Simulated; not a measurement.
# ZnO2: one candidate structure

Where does ZnO2 go from the start given, structure listed in a database for this formula (Pa-3, No. 205)?

Computed with an electronic-structure code (DFT PBE, scalar-relativistic, plane waves, PAW, unless a step's input says otherwise).

**1. Starting point**

It takes space group Pa-3 (No. 205, cubic). The conventional cell has a = 4.957 Å, b = 4.957 Å, c = 4.957 Å, α = 90.00°, β = 90.00°, γ = 90.00°. Around Zn (site symmetry -3) lie 6 O at 2.14 Å. O (site symmetry 3) is surrounded by 1 O at 1.50 Å and 3 Zn at 2.14 Å.

Coordinates:

```cif
data_structure
_symmetry_space_group_name_H-M 'Pa-3'
_symmetry_Int_Tables_number 205
_cell_length_a 4.9573
_cell_length_b 4.9573
_cell_length_c 4.9573
_cell_angle_alpha 90.000
_cell_angle_beta 90.000
_cell_angle_gamma 90.000
_cell_volume 121.83
loop_
_atom_site_label
_atom_site_type_symbol
_atom_site_symmetry_multiplicity
_atom_site_Wyckoff_symbol
_atom_site_fract_x
_atom_site_fract_y
_atom_site_fract_z
_atom_site_occupancy
Zn1 Zn 4 a 0.00000 0.50000 0.50000 1
O1 O 8 c 0.41258 0.08742 0.91258 1
```

**2. A first look at the start**

input.yaml reads:

```yaml
crystal:
  lattice:
    - [4.957327, 0.0, 0.0]
    - [0.0, 4.957327, 0.0]
    - [0.0, 0.0, 4.957327]
  atoms:
    - { symbol: Zn, position: [0.0, 0.5, 0.5] }
    - { symbol: Zn, position: [0.5, 0.5, 0.0] }
    - { symbol: Zn, position: [0.5, 0.0, 0.5] }
    - { symbol: Zn, position: [0.0, 0.0, 0.0] }
    - { symbol: O, position: [0.412583, 0.087417, 0.912583] }
    - { symbol: O, position: [0.087417, 0.912583, 0.412583] }
    - { symbol: O, position: [0.912583, 0.412583, 0.087417] }
    - { symbol: O, position: [0.587417, 0.587417, 0.587417] }
    - { symbol: O, position: [0.412583, 0.412583, 0.412583] }
    - { symbol: O, position: [0.087417, 0.587417, 0.912583] }
    - { symbol: O, position: [0.912583, 0.087417, 0.587417] }
    - { symbol: O, position: [0.587417, 0.912583, 0.087417] }
basis:
  ecutwfc: 420
kpoints:
  mp_grid: { grid: [4, 4, 4] }
hamiltonian:
  xc: pbe
scf:
  occupations: { method: gaussian, width: 0.1 }
  lower_state_search: "off"
output:
  forces: true
  stress: true
  eigenvalues: true
```

On the command line:

```
$ dft run input.yaml --threads 1 --pin off --max-ram 2560MiB --backend cpu --events-out ev --progress --plain --runs-dir out
```

Standard output:

```text
[... 33 lines left out ...]
SCF 1 converged in 7 iterations: F = -17804.420959 eV  dr2 = 1.75e-8
SCF converged after 7 iterations
Free energy (F): -17804.420959 eV
Harris-Foulkes:  -17804.420959 eV  (|F-HF|=1.68e-8)
Internal energy: -17804.420959 eV  (E = F + TS)
E sigma→0 (E₀):  -17804.420959 eV
Fermi energy:    9.241968 eV
--- Per-component energies (eV) ---
  E_band       = 106.624778
  E_kinetic    = 1907.472547
  E_local      = -8757.495733  (includes V_loc(G=0)·N_el)
  E_nonlocal   = 2872.700363
  E_hartree    = 3471.358944
  E_xc         = -1126.845136
  E_vxc        = -945.654122  (∫ρ·V_xc dr)
  E_paw        = -8598.144928  (= ΣΔE_a)
  E_vpaw       = -1913.126587  (= ΣTr[D̂ρ^β])
  E_aug_tail   = 0.017571  (compensation charges beyond the density's cutoff)
  E_ewald      = -7573.484588
  E_smearing   = -0.000000  (= −TS)
  E_closure    = 0.000000  (closes the sum)
  Σ components = -17804.420959   (vs F -17804.420959, Δ=0.00e0)
--- Forces (eV/Å), atoms counted from 1 ---
  atom   1  Zn     0.00000000    -0.00000000    -0.00000000
  atom   2  Zn     0.00000000    -0.00000000     0.00000000
  atom   3  Zn     0.00000000    -0.00000000    -0.00000000
  atom   4  Zn     0.00000000    -0.00000000    -0.00000000
  atom   5  O      0.07064089    -0.07064089     0.07064089
  atom   6  O     -0.07064089     0.07064089     0.07064089
  atom   7  O      0.07064089     0.07064089    -0.07064089
  atom   8  O     -0.07064089    -0.07064089    -0.07064089
  atom   9  O      0.07064089     0.07064089     0.07064089
  atom  10  O     -0.07064089    -0.07064089     0.07064089
  atom  11  O      0.07064089    -0.07064089    -0.07064089
  atom  12  O     -0.07064089     0.07064089    -0.07064089
  max |Σ_I F_I| component: 5.55e-17 eV/Å
--- Stress (GPa, compression-positive) ---
       -0.907213       0.000000       0.000000
        0.000000      -0.907213       0.000000
        0.000000       0.000000      -0.907213
  P = ⅓ Tr σ = -0.9072 GPa (-9.072 kbar)
--- Band table (eV; the first three rows and the last of 11) ---
  k-point 0: bands = ["-13.9377", "-13.2484", "-13.2484", "-13.2484", "-7.7427", "-7.7427", "-7.7427", "-7.3962", "0.7149", "0.7149", "0.7149", "0.8204", "1.8548", "1.8548", "1.8548", "2.2295", "2.2295", "2.2295", "2.2998", "2.2998", "2.7048", "2.7048", "2.8523", "2.8523", "2.8523", "2.9231", "2.9231", "2.9231", "3.0247", "3.0247", "3.0355", "3.0355", "3.0355", "3.0594", "3.4912", "3.4912", "3.4912", "3.6415", "3.6415", "3.6415", "4.9824", "4.9824", "4.9824", "7.8587", "7.8587", "7.8587", "8.1331", "8.1331", "10.8900", "11.3345", "11.3345", "11.3345", "11.5508", "14.8855", "14.8855", "14.8855"]
  k-point 1: bands = ["-13.8365", "-13.3477", "-13.2366", "-13.2365", "-7.7631", "-7.7565", "-7.7236", "-7.4817", "0.6173", "0.6384", "0.6853", "0.7530", "1.6043", "1.6983", "1.8824", "1.8947", "2.2070", "2.2148", "2.3024", "2.3549", "2.4901", "2.6364", "2.6550", "2.7284", "2.8918", "2.9056", "2.9160", "2.9958", "3.0337", "3.0350", "3.0698", "3.1538", "3.1688", "3.2422", "3.4775", "3.5779", "3.6617", "3.7470", "4.1034", "4.3327", "4.9859", "5.5169", "5.5579", "7.5282", "7.5547", "7.5942", "7.8695", "8.0742", "10.3652", "11.1210", "11.3097", "11.5133", "12.3375", "14.4437", "14.7647", "14.8546"]
  k-point 2: bands = ["-13.5912", "-13.5912", "-13.2246", "-13.2246", "-7.7763", "-7.7763", "-7.6357", "-7.6357", "0.4607", "0.4607", "0.7131", "0.7131", "1.5512", "1.5512", "1.8656", "1.8656", "2.1612", "2.1612", "2.3024", "2.3024", "2.5047", "2.5047", "2.6656", "2.6656", "2.9063", "2.9063", "2.9181", "2.9181", "3.0336", "3.0336", "3.1577", "3.1577", "3.4318", "3.4318", "3.4538", "3.4538", "3.7248", "3.7248", "4.5770", "4.5770", "6.1036", "6.1036", "6.5320", "6.5320", "6.8737", "6.8737", "7.9484", "7.9484", "10.5847", "10.5847", "11.3653", "11.3653", "13.4549", "13.4549", "14.7210", "14.7210"]
  k-point 10: bands = ["-13.3583", "-13.3583", "-13.3583", "-13.3583", "-7.8754", "-7.8754", "-7.8754", "-7.8754", "0.6927", "0.6927", "0.6927", "0.6927", "1.5090", "1.5090", "1.5090", "1.5090", "1.5691", "1.5691", "1.5691", "1.5691", "2.9236", "2.9236", "2.9236", "2.9236", "2.9626", "2.9626", "2.9626", "2.9626", "3.0393", "3.0393", "3.0393", "3.0393", "4.0078", "4.0078", "4.0078", "4.0078", "5.5724", "5.5724", "5.5724", "5.5724", "6.0551", "6.0551", "6.0551", "6.0551", "6.2241", "6.2241", "6.2241", "6.2241", "11.5666", "11.5666", "11.5666", "11.5666", "14.4548", "14.4548", "14.4548", "14.4548"]
```

It took 3.5 s on 1 thread of Intel Xeon 6975P-C (Granite Rapids), shared host; peak memory 0.44 GiB.

From the probe: pressure -0.9 GPa, largest force 0.12 eV/Å, gap on this mesh 2.23 eV. By this gap the next run takes a mesh of 6×6×6 and a smearing of 0.02 eV.

(Continued in part 2 of 3.)
